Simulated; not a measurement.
# BaWO4: a trial structure relaxed, part 4 of 4

Aim: relax BaWO4 from this start, structure listed in a database for this formula (I4_1, No. 80), and see where it ends.

DFT PBE, scalar-relativistic, plane waves, PAW.

### 5 Variant: structure, basis.precision f64, occupations.method cold, occupations.width 0.01, eigensolver.kind davidson

Contents of input.yaml:

```yaml
crystal:
  lattice:
    - [-2.844764862, 2.844764862, 6.4355171791]
    - [2.844764862, -2.844764862, 6.4355171791]
    - [2.844764862, 2.844764862, -6.4355171791]
  atoms:
    - { symbol: Ba, position: [0.75, 0.25, 0.5] }
    - { symbol: Ba, position: [0.0, 0.0, 0.0] }
    - { symbol: W, position: [0.25, 0.75, 0.5] }
    - { symbol: W, position: [0.5, 0.5, 0.0] }
    - { symbol: O, position: [0.6547299034, 0.5438160285, 0.3539721562] }
    - { symbol: O, position: [0.1898438723, 0.3007577472, 0.6460278438] }
    - { symbol: O, position: [0.5601561277, 0.9492422528, 0.8539721562] }
    - { symbol: O, position: [0.0507577472, 0.9047299034, 0.6109138749] }
    - { symbol: O, position: [0.6992422528, 0.3452700966, 0.8890861251] }
    - { symbol: O, position: [0.4561839715, 0.8101561277, 0.1109138749] }
    - { symbol: O, position: [0.2938160285, 0.4398438723, 0.3890861251] }
    - { symbol: O, position: [0.0952700966, 0.7061839715, 0.1460278438] }
basis:
  ecutwfc: 420
  precision: f64
kpoints:
  mp_grid: { grid: [6, 6, 6] }
hamiltonian:
  xc: pbe
scf:
  occupations: { method: cold, width: 0.01 }
  eigensolver: { kind: davidson }
output:
  forces: true
  eigenvalues: true
  stress: true
```

The run is started by

```bash
$ dft run input.yaml --threads 1 --pin off --max-ram 2560MiB --backend cpu --events-out ev --progress --plain --runs-dir out
```

The program printed:

```text
Warning: RAYON_NUM_THREADS=1 ignored (pool sized by the plan → 1); use --threads N
Engine: dft, aarch64-unknown-linux-gnu
Pseudopotentials: kind: paw
Pseudopotential: Ba, paw, valence charge 10, recommended cutoff 420 eV (normal), Ba.paw
Pseudopotential: W, paw, valence charge 14, recommended cutoff 420 eV (normal), W.paw
Pseudopotential: O, paw, valence charge 6, recommended cutoff 420 eV (normal), O.paw
Functional definition: PBE
  parameter kappa = 0.804
  parameter beta = 0.06672455060314922
  exchange = pbe_x(kappa = kappa, mu = beta*pi^2/3)
  correlation = pbe_c(beta = beta)
Crystal: 12 atoms, lattice volume = 208.323 Å³
Basis set: ecut = 420 eV, 4133 PW (Γ), exchange–correlation on 108×108×108 points (8 copies of the dense FFT grid, shifted against one another)
Bands: 60, of which v1, the nominal top of the filled ones, is band 48 counted from 1 (47 counted from 0)
Symmetry: 8 space group operations
Space group: I41/a (ITA 88), of the structure as read, at distance tolerance 5.9e-5 Å
k-points: 36 of 216
Non-local potential: Ba, projectors of the file, l = 0: 3, l = 1: 2, l = 2: 2, l = 3: 2
Non-local potential: W, projectors of the file, l = 0: 3, l = 1: 2, l = 2: 2, l = 3: 1
Non-local potential: O, projectors of the file, l = 0: 2, l = 1: 2, l = 2: 1
PAW form: soft (Blöchl's): semilocal exchange-correlation on the pseudo side does not see the compensation charge
PAW one-centre angular grid: Ba, 194 points (default); XC on 64 Gauss nodes
PAW one-centre angular grid: W, 590 points (default); XC on 64 Gauss nodes
PAW one-centre angular grid: O, 110 points (default); XC on 64 Gauss nodes
Initial density: superposition of atomic densities (neutral atoms: chi_scale 0, normalization atom), corrected by the library's trained network
Initial wavefunctions: pseudopotential atomic-orbital guess
Functional: x = pbe(κ = 0.804, μ = 0.2195149727645171), c = pbe(β = 0.06672455060314922)
SCF iter   1: F=—  HF=-37220.699256 eV  |F-HF|=—  |Δ(HF+E_count)|=         —  Δρ=1.01e-3  dr2=1.15e-3  ethr=1.77e-3  ⟨swp⟩=16.3  Hψ=11520  notcnv=4
preconditioner: auto → Resta (q_TF=auto, 2.398 Å⁻¹)  ε∞=4.4  [insulator: Δε(μ)=4.729 eV  Ē_g=12.193 eV  σ=0.010 eV  W_gap=1.00  n_scr=36 (ndim 8)  ℏωp=22.4 eV  f_vac=0.062  D(μ)=0.00/eV (n_scr^D=0)  ε∞_Penn≈4.4]
SCF iter   2: F=—  HF=-37220.703345 eV  |F-HF|=—  |Δ(HF+E_count)|=   4.09e-3  S|Δr|=    0.00e0  Δρ=6.13e-4  dr2=3.55e-4  ethr=1.19e-6  ⟨swp⟩=9.4  Hψ=9769  notcnv=0  defer=192
SCF iter   3: F=—  HF=-37220.703922 eV  |F-HF|=—  |Δ(HF+E_count)|=   5.77e-4  S|Δr|=    0.00e0  Δρ=2.96e-4  dr2=1.03e-4  ethr=3.70e-7  ⟨swp⟩=3.7  Hψ=4945  notcnv=0  defer=5
automatic band count: iteration 3 solves 55 bands in place of 60: the levels show a gap, and the empty bands left out lie too high to hold charge; the band table lists the bands solved (type scf.n_extra_bands for more)
iter 4 solved again at ethr=7.32e-9 eV; its pass at ethr=1.08e-7 eV (dr2=7.03e-6 eV) is discarded
SCF iter   4: F=—  HF=-37220.704209 eV  |F-HF|=—  |Δ(HF+E_count)|=   2.86e-4  S|Δr|=    0.00e0  Δρ=7.49e-5  dr2=7.72e-6  ethr=7.32e-9  ⟨swp⟩=3.0  Hψ=9425  notcnv=0
SCF iter   5: F=—  HF=-37220.704204 eV  |F-HF|=—  |Δ(HF+E_count)|=   4.75e-6  S|Δr|=    0.00e0  Δρ=1.78e-5  dr2=5.55e-7  ethr=7.32e-9  ⟨swp⟩=4.0  Hψ=4913  notcnv=0
SCF iter   6: F=-37220.704205 eV  HF=-37220.704205 eV  |F-HF|=2.83e-8  |Δ(HF+E_count)|=   7.31e-7  S|Δr|=    0.00e0  Δρ=4.07e-6  dr2=5.67e-8  ethr=5.78e-10  ⟨swp⟩=3.6  Hψ=4810  notcnv=0
SCF 1 converged in 6 iterations: F = -37220.704205 eV  dr2 = 5.67e-8
  Residual-converged pass: ⟨swp⟩=3.9  Hψ=5505  notcnv=0  max |occ|·‖R‖ = 6.6e-6 eV (tolerance 6.7e-6 eV)  dr2=6.51e-8  dr2_onsite=2.48e-9  max |Δocc| = 0.0e0
SCF converged after 6 iterations
Stability not checked: this state was not tested for a lower state beside it, because cold or Methfessel-Paxton smearing, or corrected tetrahedra, fill the levels in a way that the test cannot read (fill_not_monotonic; see scf.lower_state_search)
Free energy (F): -37220.704205 eV
Harris-Foulkes:  -37220.704205 eV  (|F-HF|=2.83e-8)
Internal energy: -37220.704205 eV  (E = F + TS)
E sigma→0 (E₀):  -37220.704205 eV
Fermi energy:    7.971432 eV
Step filling:    the computed levels leave a gap of 4.7224 eV = 472.2 smearing widths at the electron count; against every level under it full and every level over it empty, smearing changes F+E_penalty+E_count by +0.00e0 meV and its σ→0 estimate by +0.00e0 meV
--- Per-component energies (eV) ---
  E_band       = -759.274961
  E_kinetic    = 2625.772844
  E_local      = -6809.080106  (includes V_loc(G=0)·N_el)
  E_nonlocal   = 496.272372
  E_hartree    = 2513.964874
  E_xc         = -1457.270420
  E_vxc        = -1496.726563  (∫ρ·V_xc dr)
  E_paw        = -28838.474110  (= ΣΔE_a)
  E_vpaw       = -603.457785  (= ΣTr[D̂ρ^β])
  E_aug_tail   = 0.019376  (compensation charges beyond the density's cutoff)
  E_ewald      = -5751.909034
  E_smearing   = -0.000000  (= −TS)
  E_closure    = 0.000000  (closes the sum)
  Σ components = -37220.704205   (vs F -37220.704205, Δ=0.00e0)
--- Forces (eV/Å), atoms counted from 1 ---
  atom   1  Ba     0.00000000     0.00000000     0.00000000
  atom   2  Ba    -0.00000000    -0.00000000    -0.00000000
  atom   3  W      0.00000000     0.00000000    -0.00000000
  atom   4  W     -0.00000000     0.00000000     0.00000000
  atom   5  O      0.00120655    -0.00033653    -0.00480325
  atom   6  O     -0.00120655     0.00033653    -0.00480325
  atom   7  O      0.00120655    -0.00033653     0.00480325
  atom   8  O     -0.00033653    -0.00120655    -0.00480325
  atom   9  O      0.00033653     0.00120655     0.00480325
  atom  10  O     -0.00033653    -0.00120655     0.00480325
  atom  11  O      0.00033653     0.00120655    -0.00480325
  atom  12  O     -0.00120655     0.00033653     0.00480325
  max |Σ_I F_I| component: 1.95e-18 eV/Å
--- Stress (GPa, compression-positive) ---
       -0.013053      -0.000000      -0.000000
        0.000000      -0.013053      -0.000000
       -0.000000      -0.000000       0.013527
  P = ⅓ Tr σ = -0.0042 GPa (-0.042 kbar)
--- Band table (eV; the first three rows and the last of 36) ---
  k-point 0: bands = ["-67.4954", "-67.4953", "-31.9466", "-31.9466", "-31.9452", "-31.9452", "-31.9364", "-31.9302", "-18.7771", "-18.7048", "-10.8232", "-10.5008", "-10.3418", "-10.1719", "-10.1719", "-10.1476", "-10.0489", "-10.0489", "-4.0480", "-4.0480", "-4.0295", "-3.8522", "-3.8522", "-3.8324", "2.1375", "2.2309", "2.2309", "2.3242", "2.3401", "2.6639", "2.7975", "2.8432", "2.8432", "2.8572", "3.0236", "3.0582", "4.2626", "4.4552", "4.4552", "4.7474", "4.7749", "4.7749", "4.8214", "5.1458", "5.1458", "5.3892", "5.6032", "5.6032", "10.3398", "10.5716", "10.7054", "10.9059", "11.0609", "11.7344", "11.7344"]
  k-point 1: bands = ["-67.4954", "-67.4953", "-31.9465", "-31.9465", "-31.9454", "-31.9453", "-31.9359", "-31.9305", "-18.7712", "-18.7091", "-10.8332", "-10.5282", "-10.3186", "-10.1747", "-10.1701", "-10.1353", "-10.0678", "-10.0344", "-4.0500", "-4.0321", "-4.0157", "-3.8697", "-3.8505", "-3.8335", "2.0797", "2.0819", "2.2744", "2.4001", "2.5331", "2.5944", "2.6827", "2.8281", "2.8452", "2.9203", "3.0297", "3.2135", "4.2214", "4.2481", "4.4162", "4.7091", "4.8265", "4.8750", "5.0087", "5.0927", "5.1869", "5.3415", "5.4505", "5.5697", "10.4394", "10.6215", "10.7122", "10.9621", "11.4483", "11.6898", "11.9732"]
  k-point 2: bands = ["-67.4954", "-67.4953", "-31.9465", "-31.9462", "-31.9459", "-31.9456", "-31.9345", "-31.9315", "-18.7565", "-18.7214", "-10.7949", "-10.5824", "-10.2551", "-10.1955", "-10.1767", "-10.1097", "-10.1034", "-10.0601", "-4.0452", "-4.0061", "-3.9968", "-3.9136", "-3.8638", "-3.8412", "2.0794", "2.2293", "2.3031", "2.3732", "2.4835", "2.6145", "2.6380", "2.7960", "2.8347", "2.9916", "3.0588", "3.3349", "4.1884", "4.2927", "4.3183", "4.6684", "4.8576", "4.9145", "4.9741", "5.1319", "5.2404", "5.2811", "5.3550", "5.4600", "10.4888", "10.5659", "10.7716", "10.9799", "11.6414", "11.7493", "11.9672"]
  k-point 35: bands = ["-67.4954", "-67.4954", "-31.9474", "-31.9474", "-31.9443", "-31.9443", "-31.9333", "-31.9333", "-18.7408", "-18.7408", "-10.7525", "-10.7525", "-10.1898", "-10.1898", "-10.1476", "-10.1476", "-10.0294", "-10.0294", "-4.0276", "-4.0276", "-3.9294", "-3.9294", "-3.8829", "-3.8829", "2.1380", "2.1380", "2.3273", "2.3273", "2.4598", "2.4598", "2.6826", "2.6826", "2.7434", "2.7434", "3.4636", "3.4636", "4.0995", "4.0995", "4.2587", "4.2587", "4.9579", "4.9579", "5.3039", "5.3039", "5.3573", "5.3573", "5.5050", "5.5050", "10.3256", "10.3256", "10.6127", "10.6127", "11.6871", "11.6871", "12.5001"]
```

Run time: 48 s. Hardware: 1 thread of Arm Neoverse V1, shared host; peak memory 0.65 GiB.

```csv
run,ending,energy change,pressure (GPa),gap (eV),force (eV/Å),cycles,time
step 4,converged,0,0.0,4.72,0.00,-,2.8 min
variant,converged,0.0 meV/atom (σ→0),0.0,4.72,0.00,6,48 s
```

The changed input (arithmetic precision, smearing and solver) leaves the energy the same to the digits printed.

### 6 Results

The summary covers parts 1 to 4. Changes of volume or cell count from the first structure of part 1.

Formation energies count from the elements, computed with the same settings in runs not shown here.

| quantity | value |
| --- | --- |
| cell (conventional) | a = 5.690 Å, b = 5.690 Å, c = 12.871 Å, α = 90.00°, β = 90.00°, γ = 90.00° |
| space group | I4_1/a (No. 88) |
| volume | 17.36 Å³/atom |
| gap on the mesh | 4.72 eV |
| formation energy from the elements | -2.686 eV/atom |

**Reading.** The structure ended in another space group than at the start: I4_1 to I4_1/a. With -2.69 eV/atom it lies under the elements, which doesn't yet make it stable against other compounds of them. These runs have no spin-orbit coupling; with W it would split and shift bands.

The gaps are Kohn-Sham values of a semilocal functional, not quasiparticle or optical gaps. Such gaps usually fall short of the measured ones.
